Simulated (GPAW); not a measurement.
NaTiO3:

```
Ti Na O
1.0
     3.90233    0.00000    0.00000
     0.00000    3.90233    0.00000
     0.00000    0.00000    3.90233
Ti Na O
1 1 3
Cartesian
  1.9512 1.9512 1.9512
  0.0000 0.0000 0.0000
  0.0000 1.9512 1.9512
  1.9512 0.0000 1.9512
  1.9512 1.9512 0.0000
```

The cell comes from a database or a generator and needn't be the stable form of this composition.

- Program: GPAW 26.7.0
- Task: relaxation of cell and atoms
- Functional: PBEsol
- Dispersion: D4
- Potentials or basis: PAW data sets generated in the run's folder for this functional
- Cutoff: 800 eV
- Basis: pw
- k mesh: 7 × 7 × 7
- Occupations: fermi-dirac, width 0.05 eV
- Spin: no spin polarisation

At the start: pressure -6.4 GPa; volume 11.89 Å³/atom.

Problem. Where does the relaxation end?

Solution. Over 4 steps the energy falls by 9.4 meV/atom and the volume is 11.39 Å³/atom (-4.1 %); space group Pm-3m (No. 221, to 0.05 Å).

Step by step:
```
step  energy change (eV)  largest force (eV/Å)  pressure (GPa)  volume (Å³)
   1              0.0000                0.0000           -6.35        59.43
   2             -0.0088                0.0000           -5.80        59.19
   3             -0.0467                0.0000            0.32        56.86
   4             -0.0470                0.0000           -0.02        56.97
```

Final structure:
```
Ti Na O
1.0
     3.84792    0.00000    0.00000
     0.00000    3.84792    0.00000
     0.00000    0.00000    3.84792
Ti Na O
1 1 3
Direct
  0.50000 0.50000 0.50000
  0.00000 0.00000 0.00000
  0.00000 0.50000 0.50000
  0.50000 0.00000 0.50000
  0.50000 0.50000 0.00000
```

Caveat: the real-space grid changes only in steps as the cell moves; an odd number of electrons without spin polarisation forces a metal; a magnetic or distorted state may lie lower; pairwise dispersion overbinds metals, which lowers pressure and volume.

Run time: the PBEsol+D4 cell relaxation behind this (5 atoms in its input) needed 3.1 min of wall time on one thread of Arm Neoverse V1. The host was shared, so the time is rough.
